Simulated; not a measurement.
# RuSi (singlet): from Hartree-Fock to the top rungs, def2-SVP

How much of the correlation energy of RuSi (singlet) does each wave-function method recover here?

Program: an electronic-structure code, Gaussian basis. Level of theory: def2-SVP, core rule «outside noble gas», up to 9 orbitals frozen. These are calculated values, not measurements.

Plan: UHF; CCSD(T) on RHF; CCSD(T) on UHF; CISD; CCSDT(Q) on RHF; CCSDT(Q) on UHF; CCSDTQ on RHF; CASSCF and MRCISD+Q, 12 electrons in 10 orbitals; CASSCF and NEVPT2, 12 electrons in 10 orbitals.

6 further runs of the same task are left out: 2 for a known fault of the program, 4 set aside as unsound or not needed.

### 1 The system

The geometry is a PBE0/def2-TZVP stationary point (not a proven minimum). No spin-orbit coupling is included. Elements past krypton take def2 core potentials.

2 atoms, charge 0, spin multiplicity 1.

Atoms are counted from 1 here; the program's logs count them from 0.

Bond lengths: Ru1–Si2 2.032 Å.

In the tables R marks a restricted determinant and U an unrestricted one; 'valence' is the active space of 12 electrons in 10 orbitals; energies count from the table's Hartree-Fock row.

### 2 UHF

in.yaml reads:

```yaml
crystal:
  periodic: [false, false, false]
  atoms:
    - {symbol: Ru, position_ang: [0.000000, 0.000000, 0.000000]}
    - {symbol: Si, position_ang: [0.000000, 0.000000, 2.032000]}
basis:
  gaussian: {orbitals: def2-SVP}
magnetization: {spin_polarized: true, initial_magnetization: 0}
hamiltonian: {xc: hf}
output: {orbitals: {seedname: orbitals}}
```

Started as:

```bash
$ dft run in.yaml --threads 1 --pin off --events-out ev --progress --plain --max-ram 3968MiB --backend cpu
```

The program printed (excerpt; [...] marks lines left out):

```text
Functional definition: HF
  name "HF"
  cite "Fock, Z. Phys. 61, 126 (1930) doi:10.1007/BF01340294"
  parent pbe
[...]
498 factors; integrals over basis functions are off by at most 5.8e-4 eV
[...]
mean field -10417.85728385 eV, -382.8491937043 hartree, gradient 2.2e-5 eV, S^2 2.348392; 14 other end points of the search recorded, 0 dependent functions left out
reference -10417.85728385 eV, -382.8491937043 hartree; 15, 15 occupied and 34, 34 virtual orbitals, 498 factors
Total energy: -10417.85728385 eV, -382.8491937043 hartree
```

Wall time 5.5 s (1 thread of AMD EPYC 7R13, shared host).

From the report: ⟨S²⟩ of the determinant 2.348 (pure singlet: 0.00). The determinant is far from a pure spin state, so its energy mixes those of several spin states (harmless only where they are near-degenerate, as at dissociation).

The unrestricted solution breaks the spin symmetry, so the restricted determinant is unstable here.

### 3 CCSD(T) on RHF

in.yaml reads:

```yaml
crystal:
  periodic: [false, false, false]
  atoms:
    - {symbol: Ru, position_ang: [0.000000, 0.000000, 0.000000]}
    - {symbol: Si, position_ang: [0.000000, 0.000000, 2.032000]}
basis:
  gaussian: {orbitals: def2-SVP}
magnetization: {spin_polarized: false}
correlation: {method: ccsd_t, electrons: outside_noble_gas}
```

Same command.

The program printed (excerpt; [...] marks lines left out):

```text
Functional definition: HF
  name "HF"
  cite "Fock, Z. Phys. 61, 126 (1930) doi:10.1007/BF01340294"
  parent pbe
[...]
498 factors; integrals over basis functions are off by at most 5.8e-4 eV
[...]
mean field -10415.56011168 eV, -382.7647741842 hartree, gradient 7.2e-6 eV, S^2 0.000000; 10 other end points of the search recorded, 0 dependent functions left out; unrestricted orbitals would lower it
[...]
determinant -10415.56011168 eV, -382.7647741842 hartree, with singles and doubles -10424.06240529 eV, -383.0772277112 hartree
determinant -10414.96483279 eV, -382.7428980885 hartree, with singles and doubles -10424.59144891 eV, -383.0966697057 hartree
determinant -10413.38692789 eV, -382.6849111529 hartree, with singles and doubles -10421.05453724 eV, -382.9666905993 hartree
determinant -10413.37266702 eV, -382.6843870754 hartree, with singles and doubles -10421.01988951 eV, -382.9654173184 hartree
determinant -10412.34053150 eV, -382.6464567948 hartree, with singles and doubles -10420.60971845 eV, -382.9503438099 hartree
determinant -10415.56011168 eV, -382.7647741842 hartree, with singles and doubles -10424.08433315 eV, -383.0780335449 hartree
determinant -10414.96483279 eV, -382.7428980885 hartree, with singles and doubles -10424.58717259 eV, -383.0965125535 hartree
unrestricted determinant -10417.85728385 eV, -382.8491937042 hartree, S^2 2.3484
9 core orbitals not correlated: weight in the atoms' cores, before any rotation towards them, 0.998 or more for the frozen orbitals, at most 0.001 for the correlated occupied ones
reference -10414.96483279 eV, -382.7428980885 hartree; 6, 6 occupied and 34, 34 virtual orbitals, 498 factors
second order -11.16408624 eV of doubles, -0.00000000 eV of singles
cycle   1  -9.62234507 eV  change   -5.3e-6 eV  update   2.0e-6
perturbative correction -0.74923496 eV, -0.0275338769 hartree
WARN: the results are in doubt because among natural orbitals full CI differs from the method by -0.132 eV
Total energy: -10425.33641282 eV, -383.1240466243 hartree
In doubt: among natural orbitals full CI differs from the method by -0.132 eV
```

Run time: 14 s. Hardware: 1 thread of AMD EPYC 7R13, shared host.

From the report: correlation -10.3716 eV; T1 0.030; largest double amplitude 0.08. Mind the lines of doubt at the end of the log.

### 4 CCSD(T) on UHF

Edit in.yaml of step 3 so:

```diff
@@ -7,3 +7,3 @@
   gaussian: {orbitals: def2-SVP}
-magnetization: {spin_polarized: false}
+magnetization: {spin_polarized: true, initial_magnetization: 0}
 correlation: {method: ccsd_t, electrons: outside_noble_gas}
```

The command is unchanged.

The program printed (excerpt; [...] marks lines left out):

```text
Functional definition: HF
  name "HF"
  cite "Fock, Z. Phys. 61, 126 (1930) doi:10.1007/BF01340294"
  parent pbe
[...]
498 factors; integrals over basis functions are off by at most 5.8e-4 eV
[...]
mean field -10417.85728385 eV, -382.8491937043 hartree, gradient 2.8e-6 eV, S^2 2.348391; 55 other end points of the search recorded, 0 dependent functions left out
determinant -10417.85728385 eV, -382.8491937043 hartree, with singles and doubles -10425.31075926 eV, -383.1231038735 hartree
determinant -10417.18320722 eV, -382.8244218451 hartree, with singles and doubles -10424.12445089 eV, -383.0795078450 hartree
determinant -10416.85843704 eV, -382.8124867611 hartree, with singles and doubles -10424.10819453 eV, -383.0789104346 hartree
determinant -10416.75224394 eV, -382.8085842366 hartree, with singles and doubles -10424.77346110 eV, -383.1033585301 hartree
[...]
determinant -10416.75224394 eV, -382.8085842366 hartree, with singles and doubles -10424.88005149 eV, -383.1072756548 hartree
determinant -10416.66642786 eV, -382.8054305538 hartree, with singles and doubles -10425.24476916 eV, -383.1206787820 hartree
determinant -10416.61320213 eV, -382.8034745443 hartree, with singles and doubles -10424.93415827 eV, -383.1092640422 hartree
9 core orbitals not correlated: weight in the atoms' cores, before any rotation towards them, 0.998 or more for the frozen orbitals, at most 0.001 for the correlated occupied ones
reference -10417.85728385 eV, -382.8491937043 hartree; 6, 6 occupied and 34, 34 virtual orbitals, 498 factors
second order -6.34129435 eV of doubles, -0.00000000 eV of singles
cycle   1  -7.54195619 eV  change   -2.0e-6 eV  update   5.5e-6
perturbative correction -0.45755714 eV, -0.0168149146 hartree
WARN: the results are in doubt because among natural orbitals full CI differs from the method by +0.330 eV
Total energy: -10425.85679717 eV, -383.1431703965 hartree
In doubt: among natural orbitals full CI differs from the method by +0.330 eV
```

Run time: 54 s. Hardware: 1 thread of AMD EPYC 7R13, shared host.

From the report: ⟨S²⟩ of the determinant 2.348 (pure singlet: 0.00); correlation -7.9995 eV; T1 0.116; largest double amplitude 0.08. The determinant is far from a pure spin state, so its energy mixes those of several spin states (harmless only where they are near-degenerate, as at dissociation). The program marks this result as in doubt; its last lines say why.

### 5 CISD

in.yaml reads:

```yaml
crystal:
  periodic: [false, false, false]
  atoms:
    - {symbol: Ru, position_ang: [0.000000, 0.000000, 0.000000]}
    - {symbol: Si, position_ang: [0.000000, 0.000000, 2.032000]}
basis:
  gaussian: {orbitals: def2-SVP}
correlation: {active_space: {ras: {orbitals: [6, 0, 34], electrons: 12, max_holes: 2, max_particles: 2}, fixed_orbitals: true}}
```

Same command.

The program printed (excerpt; [...] marks lines left out):

```text
Functional definition: HF
  name "HF"
  cite "Fock, Z. Phys. 61, 126 (1930) doi:10.1007/BF01340294"
  parent pbe
[...]
498 factors; integrals over basis functions are off by at most 5.8e-4 eV
[...]
mean field -10415.56011168 eV, -382.7647741842 hartree, gradient 7.2e-6 eV, S^2 0.000000; 9 other end points of the search recorded, 0 dependent functions left out
reference -10415.56011168 eV, -382.7647741842 hartree; 15, 15 occupied and 34, 34 virtual orbitals, 498 factors
state -10422.99089618 eV, -383.0378504777 hartree
Total energy: -10422.99089618 eV, -383.0378504777 hartree
```

It took 2.6 s on 1 thread of AMD EPYC 7R13, shared host.

From the report: 15,733 determinants.

### 6 CCSDT(Q) on RHF

in.yaml reads:

```yaml
crystal:
  periodic: [false, false, false]
  atoms:
    - {symbol: Ru, position_ang: [0.000000, 0.000000, 0.000000]}
    - {symbol: Si, position_ang: [0.000000, 0.000000, 2.032000]}
basis:
  gaussian: {orbitals: def2-SVP}
magnetization: {spin_polarized: false}
correlation: {method: ccsdt_q, electrons: outside_noble_gas}
```

Launched as before.

The program printed (excerpt; [...] marks lines left out):

```text
Functional definition: HF
  name "HF"
  cite "Fock, Z. Phys. 61, 126 (1930) doi:10.1007/BF01340294"
  parent pbe
[...]
787 factors; integrals over basis functions are off by at most 1.8e-7 eV
[...]
mean field -10415.56017349 eV, -382.7647764554 hartree, gradient 3.5e-6 eV, S^2 0.000000; 12 other end points of the search recorded, 0 dependent functions left out; unrestricted orbitals would lower it
[...]
determinant -10415.56017349 eV, -382.7647764554 hartree, with singles and doubles -10424.06245835 eV, -383.0772296611 hartree
determinant -10414.96491636 eV, -382.7429011593 hartree, with singles and doubles -10424.59150058 eV, -383.0966716045 hartree
determinant -10413.38697986 eV, -382.6849130625 hartree, with singles and doubles -10421.05458323 eV, -382.9666922891 hartree
[...]
determinant -10410.62607331 eV, -382.5834516184 hartree, with singles and doubles -10418.11961633 eV, -382.8588342450 hartree
determinant -10415.56017349 eV, -382.7647764554 hartree, with singles and doubles -10424.08438613 eV, -383.0780354920 hartree
determinant -10414.96491636 eV, -382.7429011593 hartree, with singles and doubles -10424.58722584 eV, -383.0965145105 hartree
[...]
unrestricted determinant -10417.85734361 eV, -382.8491959002 hartree, S^2 2.3484
9 core orbitals not correlated: weight in the atoms' cores, before any rotation towards them, 0.998 or more for the frozen orbitals, at most 0.001 for the correlated occupied ones
reference -10414.96491636 eV, -382.7429011593 hartree; 6, 6 occupied and 34, 34 virtual orbitals, 787 factors
second order -11.16408356 eV of doubles, -0.00000000 eV of singles
cycle   1  -8.25729615 eV  change     2.9e0 eV  update   3.0e-1
[...]
cycle  27  -10.42898966 eV  change    8.4e-7 eV  update   6.4e-7
perturbative correction -0.22262657 eV, -0.0081813755 hartree
Total energy: -10425.61653259 eV, -383.1343408360 hartree
```

It took 23 s on 1 thread of AMD EPYC 7R13, shared host; peak memory 0.28 GiB.

From the report: correlation -10.6516 eV; T1 0.025; largest double amplitude 0.18.

(Part 1 of 2 ends here.)
